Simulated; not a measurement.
# Rh: a listed cell, distorted in several ways

A set of self-consistent runs on Rh under moves of single atoms, further strains and shifts, swapped elements, distortions that keep the symmetry, to map its energy surface near the listed cell.

Program: an electronic-structure code. Level of theory: DFT PBE, scalar-relativistic, plane waves, PAW. These are calculated values, not measurements.

### 1 The system as given

The structure is hexagonal, space group P6_3/mmc (No. 194). Conventional cell: a = 2.731 Å, b = 2.731 Å, c = 4.428 Å, α = 90.00°, β = 90.00°, γ = 120.00°. Around Rh (site symmetry -6m2) lie 12 Rh at 2.72 to 2.73 Å.

Coordinates:

```
Rh
1.0
     2.73098    0.00000    0.00000
    -1.36549    2.36510    0.00000
     0.00000    0.00000    4.42849
Rh
2
Direct
  0.66667 0.33333 0.75000
  0.33333 0.66667 0.25000
```

The structure comes from the Materials Project (structure only).

### 2 One element swapped, cell strained: Rh → Ag, first probe

Against the listed cell: Ag takes all sites of Rh, and lengths are scaled by 1.013 as a first guess of the size; strain xx, yy, zz, yz, xz, xy = -2.4, -2.4, -2.4, +0.0, +0.0, +0.0 %.

input.yaml reads:

```yaml
crystal:
  lattice:
    - [2.7001630593, 0.0, 0.0]
    - [-1.3500815297, 2.3384098038, 0.0]
    - [0.0, 0.0, 4.3785185539]
  atoms:
    - { symbol: Ag, position: [0.66666667, 0.33333333, 0.75] }
    - { symbol: Ag, position: [0.33333333, 0.66666667, 0.25] }
basis:
  ecutwfc: 420
kpoints:
  mp_grid: { grid: [9, 9, 4] }
hamiltonian:
  xc: pbe
scf:
  occupations: { method: gaussian, width: 0.1 }
output:
  forces: true
  stress: true
  eigenvalues: true
```

Command:

```console
dft run input.yaml --threads 1 --pin off --max-ram 1331MiB --backend cpu --events-out ev --progress --plain --runs-dir out
```

Log, shortened:

```text
[...]
SCF converged after 6 iterations
Free energy (F): -15180.178275 eV
[...]
E sigma→0 (E₀):  -15180.175154 eV
Entropy (-TS):   -0.006243 eV (-3.122 meV/atom)
Fermi energy:    22.743333 eV
[...]
--- Forces (eV/Å), atoms counted from 1 ---
  atom   1  Ag     0.00000000    -0.00000000     0.00000000
  atom   2  Ag    -0.00000000     0.00000000     0.00000000
[...]
--- Stress (GPa, compression-positive) ---
       47.058331      -0.000000       0.000000
       -0.000000      47.058331       0.000000
        0.000000       0.000000      52.081696
  P = ⅓ Tr σ = 48.7328 GPa (487.328 kbar)
--- Band table (eV; the first three rows and the last of 36) ---
  k-point 0: bands = ["-69.8810", "-69.8318", "-33.5440", "-33.2310", "-33.2310", "-33.1754", "-33.1754", "-33.1691", "13.2501", "14.7835", "17.0522", "17.1273", "17.1273", "17.4920", "17.4920", "17.9573", "17.9573", "19.4530", "19.4530", "21.7664", "27.7640", "38.5588", "40.8388"]
[...]
```

Wall time 2.3 s (1 thread of an x86-64 CPU, shared host); peak memory 0.3 GiB.

### 3 Substitution of an element, cell strained: Rh → Ag

Changes to input.yaml since step 2:

```diff
@@ -11,3 +11,3 @@
 kpoints:
-  mp_grid: { grid: [9, 9, 4] }
+  mp_grid: { grid: [18, 18, 10] }
 hamiltonian:
@@ -20 +20,2 @@
   eigenvalues: true
+  populations: true
```

Command:

```console
dft run input.yaml --threads 1 --pin off --max-ram 1331MiB --backend cpu --events-out ev --progress --plain --runs-dir out
```

Log, shortened:

```text
Warning: RAYON_NUM_THREADS=1 ignored (pool sized by the plan → 1); use --threads N
[...]
Pseudopotentials: kind: paw
Pseudopotential: Ag, paw, valence charge 19, recommended cutoff 420 eV (normal), Ag.paw
Functional definition: PBE
[...]
Crystal: 2 atoms, lattice volume = 27.646 Å³
Basis set: ecut = 420 eV, 549 PW (Γ), exchange–correlation on 40×40×60 points (8 copies of the dense FFT grid, shifted against one another)
Bands: 23, of which v1, the nominal top of the filled ones, is band 19 counted from 1 (18 counted from 0)
Symmetry: 24 space group operations
Space group: P63/mmc (ITA 194), of the structure as read, at distance tolerance 3.0e-5 Å
k-points: 222 of 3240
[...]
SCF iter   1: F=—  HF=-15180.167965 eV  |F-HF|=—  |Δ(HF+E_count)|=         —  Δρ=1.76e-3  dr2=1.94e-4  ethr=1.77e-3  ⟨swp⟩=4.3  Hψ=18696  notcnv=0
[...]
SCF iter   6: F=-15180.168728 eV  HF=-15180.168728 eV  |F-HF|=6.62e-10  |Δ(HF+E_count)|=   1.47e-9  Δρ=2.65e-6  dr2=1.23e-9  ethr=4.04e-11  ⟨swp⟩=2.5  Hψ=16765  notcnv=0
[...]
SCF converged after 6 iterations
Free energy (F): -15180.168728 eV
[...]
E sigma→0 (E₀):  -15180.166938 eV
Entropy (-TS):   -0.003580 eV (-1.790 meV/atom)
Fermi energy:    22.730021 eV
[...]
--- Forces (eV/Å), atoms counted from 1 ---
  atom   1  Ag     0.00000000     0.00000000     0.00000000
  atom   2  Ag    -0.00000000    -0.00000000     0.00000000
[...]
--- Stress (GPa, compression-positive) ---
       47.833922       0.000000       0.000000
       -0.000000      47.833922       0.000000
        0.000000       0.000000      50.074022
  P = ⅓ Tr σ = 48.5806 GPa (485.806 kbar)
--- Band table (eV; the first three rows and the last of 222) ---
[... band rows left out ...]
[...]
--- Löwdin populations: 2 sites ---
  site symbol       q [e]
     0     Ag     18.8559
     1     Ag     18.8559
  spilling = 0.007582 (of n_electrons = 38.000000)
```

Run time: 15 s. Hardware: 1 thread of an x86-64 CPU, shared host; peak memory 0.39 GiB.

Per atom:

```
atom  Löwdin electrons
 Ag1             18.86
 Ag2             18.86
```

The Löwdin counts miss 0.29 of the 38 electrons, which the atomic orbitals do not span, so they are no charges.

### 4 One atom moved

Against the listed cell: atom 1 (Rh) moved by 0.38 Å.

input.yaml reads:

```yaml
crystal:
  lattice:
    - [2.7309790422, 0.0, 0.0]
    - [-1.3654895211, 2.3650972278, 0.0]
    - [0.0, 0.0, 4.428489]
  atoms:
    - { symbol: Rh, position: [0.8039800636, 0.33333333, 0.75] }
    - { symbol: Rh, position: [0.33333333, 0.66666667, 0.25] }
basis:
  ecutwfc: 420
kpoints:
  mp_grid: { grid: [15, 15, 8] }
hamiltonian:
  xc: pbe
scf:
  occupations: { method: gaussian, width: 0.1 }
output:
  forces: true
  stress: true
  eigenvalues: true
```

Command:

```console
dft run input.yaml --threads 1 --pin off --max-ram 1331MiB --backend cpu --events-out ev --progress --plain --runs-dir out
```

Log, shortened:

```text
Warning: RAYON_NUM_THREADS=1 ignored (pool sized by the plan → 1); use --threads N
[...]
[... 1 set-up line as earlier in the session ...]
Pseudopotential: Rh, paw, valence charge 17, recommended cutoff 420 eV (normal), Rh.paw
[... 1 set-up line as earlier in the session ...]
[...]
Crystal: 2 atoms, lattice volume = 28.604 Å³
Basis set: ecut = 420 eV, 573 PW (Γ), exchange–correlation on 40×40×60 points (8 copies of the dense FFT grid, shifted against one another)
Bands: 21, of which v1, the nominal top of the filled ones, is band 17 counted from 1 (16 counted from 0)
Symmetry: 4 space group operations
Space group: P21/m (ITA 11), of the structure as read, at distance tolerance 3.1e-5 Å
k-points: 565 of 1800
[...]
SCF iter   1: F=—  HF=-12805.472007 eV  |F-HF|=—  |Δ(HF+E_count)|=         —  Δρ=8.71e-3  dr2=4.78e-3  ethr=1.77e-3  ⟨swp⟩=4.7  Hψ=45601  notcnv=0
[...]
SCF iter   6: F=-12805.473946 eV  HF=-12805.473946 eV  |F-HF|=9.11e-10  |Δ(HF+E_count)|=   1.59e-8  Δρ=5.40e-6  dr2=2.86e-9  ethr=2.51e-10  ⟨swp⟩=2.4  Hψ=42041  notcnv=0
[...]
SCF converged after 6 iterations
Free energy (F): -12805.473946 eV
[...]
E sigma→0 (E₀):  -12805.464228 eV
Entropy (-TS):   -0.019436 eV (-9.718 meV/atom)
Fermi energy:    21.306007 eV
[...]
--- Forces (eV/Å), atoms counted from 1 ---
  atom   1  Rh    -1.06046852    -0.24159029     0.00000000
  atom   2  Rh     1.06046852     0.24159029     0.00000000
[...]
--- Stress (GPa, compression-positive) ---
       -0.826108       2.656191       0.000000
        2.656171      -3.963274       0.000000
        0.000000       0.000000       5.589621
  P = ⅓ Tr σ = 0.2667 GPa (2.667 kbar)
--- Band table (eV; the first three rows and the last of 565) ---
  k-point 0: bands = ["-57.4433", "-57.3290", "-25.6847", "-25.1314", "-24.9804", "-24.9350", "-24.9301", "-24.9268", "13.6205", "15.5274", "17.8460", "18.4357", "18.8279", "18.9509", "18.9730", "19.3759", "20.5775", "20.6243", "22.0974", "22.1406", "29.6896"]
[...]
```

It took 30 s on 1 thread of an x86-64 CPU, shared host; peak memory 0.54 GiB.

Sizes of the forces (eV/Å): Rh1 1.09, Rh2 1.09.

### 5 A change within the space group

Against the listed cell: strain xx, yy, zz, yz, xz, xy = -2.2, -2.2, +0.8, +0.0, +0.0, +0.0 %.

input.yaml reads:

```yaml
crystal:
  lattice:
    - [2.6695320138, 0.0, 0.0]
    - [-1.3347660069, 2.3118825402, 0.0]
    - [0.0, 0.0, 4.4617026675]
  atoms:
    - { symbol: Rh, position: [0.66666667, 0.33333333, 0.75] }
    - { symbol: Rh, position: [0.33333333, 0.66666667, 0.25] }
basis:
  ecutwfc: 420
kpoints:
  mp_grid: { grid: [15, 15, 8] }
hamiltonian:
  xc: pbe
scf:
  occupations: { method: gaussian, width: 0.1 }
output:
  forces: true
  stress: true
  eigenvalues: true
```

Command:

```console
dft run input.yaml --threads 1 --pin off --max-ram 1331MiB --backend cpu --events-out ev --progress --plain --runs-dir out
```

Log, shortened:

```text
Warning: RAYON_NUM_THREADS=1 ignored (pool sized by the plan → 1); use --threads N
[...]
[... 3 set-up lines as earlier in the session ...]
[...]
Crystal: 2 atoms, lattice volume = 27.536 Å³
Basis set: ecut = 420 eV, 549 PW (Γ), exchange–correlation on 36×36×60 points (8 copies of the dense FFT grid, shifted against one another)
Bands: 21, of which v1, the nominal top of the filled ones, is band 17 counted from 1 (16 counted from 0)
[... 2 set-up lines as earlier in the session ...]
k-points: 135 of 1800
[...]
SCF iter   1: F=—  HF=-12805.673248 eV  |F-HF|=—  |Δ(HF+E_count)|=         —  Δρ=7.91e-3  dr2=2.63e-3  ethr=1.77e-3  ⟨swp⟩=4.7  Hψ=10929  notcnv=0
[...]
SCF iter   6: F=-12805.676338 eV  HF=-12805.676338 eV  |F-HF|=2.87e-9  |Δ(HF+E_count)|=   1.05e-9  Δρ=4.63e-6  dr2=4.87e-9  ethr=2.59e-10  ⟨swp⟩=2.4  Hψ=10406  notcnv=0
[...]
SCF converged after 6 iterations
Free energy (F): -12805.676338 eV
[...]
E sigma→0 (E₀):  -12805.667553 eV
Entropy (-TS):   -0.017569 eV (-8.785 meV/atom)
Fermi energy:    22.416685 eV
[...]
--- Forces (eV/Å), atoms counted from 1 ---
  atom   1  Rh     0.00000000    -0.00000000     0.00000000
  atom   2  Rh    -0.00000000     0.00000000     0.00000000
[...]
--- Stress (GPa, compression-positive) ---
        9.741933       0.000000      -0.000000
        0.000000       9.741933      -0.000000
       -0.000000      -0.000000       0.394089
  P = ⅓ Tr σ = 6.6260 GPa (66.260 kbar)
--- Band table (eV; the first three rows and the last of 135) ---
  k-point 0: bands = ["-56.5038", "-56.4020", "-24.6707", "-24.0587", "-24.0587", "-23.9824", "-23.9703", "-23.9703", "14.3995", "16.2384", "19.0888", "19.4112", "19.4112", "19.8739", "19.8739", "20.7597", "20.7597", "22.5952", "22.5952", "22.8436", "30.5822"]
[...]
```

Run time: 6.5 s. Hardware: 1 thread of an x86-64 CPU, shared host; peak memory 0.36 GiB.

### 6 A change within the space group

What differs from the listed cell: strain xx, yy, zz, yz, xz, xy = -2.1, -2.1, +3.9, +0.0, +0.0, +0.0 %.

input.yaml reads:

```yaml
crystal:
  lattice:
    - [2.6730003571, 0.0, 0.0]
    - [-1.3365001786, 2.3148862137, 0.0]
    - [0.0, 0.0, 4.6001815185]
  atoms:
    - { symbol: Rh, position: [0.66666667, 0.33333333, 0.75] }
    - { symbol: Rh, position: [0.33333333, 0.66666667, 0.25] }
basis:
  ecutwfc: 420
kpoints:
  mp_grid: { grid: [18, 18, 10] }
hamiltonian:
  xc: pbe
scf:
  occupations: { method: gaussian, width: 0.1 }
output:
  forces: true
  stress: true
  eigenvalues: true
  populations: true
```

Command:

```console
dft run input.yaml --threads 1 --pin off --max-ram 1331MiB --backend cpu --events-out ev --progress --plain --runs-dir out
```

Log, shortened:

```text
Warning: RAYON_NUM_THREADS=1 ignored (pool sized by the plan → 1); use --threads N
[...]
[... 3 set-up lines as earlier in the session ...]
[...]
Crystal: 2 atoms, lattice volume = 28.465 Å³
Basis set: ecut = 420 eV, 549 PW (Γ), exchange–correlation on 36×36×64 points (8 copies of the dense FFT grid, shifted against one another)
Bands: 21, of which v1, the nominal top of the filled ones, is band 17 counted from 1 (16 counted from 0)
[... 1 set-up line as earlier in the session ...]
Space group: P63/mmc (ITA 194), of the structure as read, at distance tolerance 3.1e-5 Å
k-points: 222 of 3240
[...]
SCF iter   1: F=—  HF=-12805.644155 eV  |F-HF|=—  |Δ(HF+E_count)|=         —  Δρ=6.65e-3  dr2=2.06e-3  ethr=1.77e-3  ⟨swp⟩=4.8  Hψ=17929  notcnv=0
[...]
SCF iter   6: F=-12805.646901 eV  HF=-12805.646901 eV  |F-HF|=8.31e-10  |Δ(HF+E_count)|=   1.34e-8  Δρ=4.44e-6  dr2=2.62e-9  ethr=1.30e-10  ⟨swp⟩=2.5  Hψ=17084  notcnv=0
[...]
SCF converged after 6 iterations
Free energy (F): -12805.646901 eV
[...]
E sigma→0 (E₀):  -12805.637806 eV
Entropy (-TS):   -0.018190 eV (-9.095 meV/atom)
Fermi energy:    21.459386 eV
[...]
--- Forces (eV/Å), atoms counted from 1 ---
  atom   1  Rh     0.00000000     0.00000000    -0.00000000
  atom   2  Rh    -0.00000000    -0.00000000     0.00000000
[...]
--- Stress (GPa, compression-positive) ---
        3.762667       0.000000      -0.000000
        0.000000       3.762667      -0.000000
       -0.000000      -0.000000     -11.854806
  P = ⅓ Tr σ = -1.4432 GPa (-14.432 kbar)
--- Band table (eV; the first three rows and the last of 222) ---
[... band rows left out ...]
[...]
--- Löwdin populations: 2 sites ---
  site symbol       q [e]
     0     Rh     16.8978
     1     Rh     16.8978
  spilling = 0.006013 (of n_electrons = 34.000000)
```

It took 14 s on 1 thread of an x86-64 CPU, shared host; peak memory 0.39 GiB.

Per atom:

```
atom  Löwdin electrons
 Rh1             16.90
 Rh2             16.90
```

The Löwdin counts miss 0.20 of the 34 electrons, which the atomic orbitals do not span, so they are no charges.

### 7 Results

| step | case | energy (meV/atom) | pressure (GPa) | largest force (eV/Å) | gap on the mesh (eV) |
| --- | --- | --- | --- | --- | --- |
| 3 | substitution of an element, cell strained: Rh → Ag | n/a | 48.6 | 0.00 | 0.00 |
| 4 | one atom moved | +0.0 | 0.3 | 1.09 | 0.00 |
| 5 | a change within the space group | -101.7 | 6.6 | 0.00 | 0.00 |
| 6 | a change within the space group | -86.8* | -1.4 | 0.00 | 0.00 |

Energies are counted from step 4, with the smearing taken to zero; a star marks another k mesh, which can shift energies by itself, so starred rows don't rank against the others. Other atoms or functionals have another zero of energy (n/a). A gap of 0.00 means none on the mesh at this level.

Among the distorted cells of the listed formula and level the largest force, 1.09 eV/Å, comes in step 4, shared by 2 atoms. The distorted cells of the listed formula and level show no gap on the mesh.
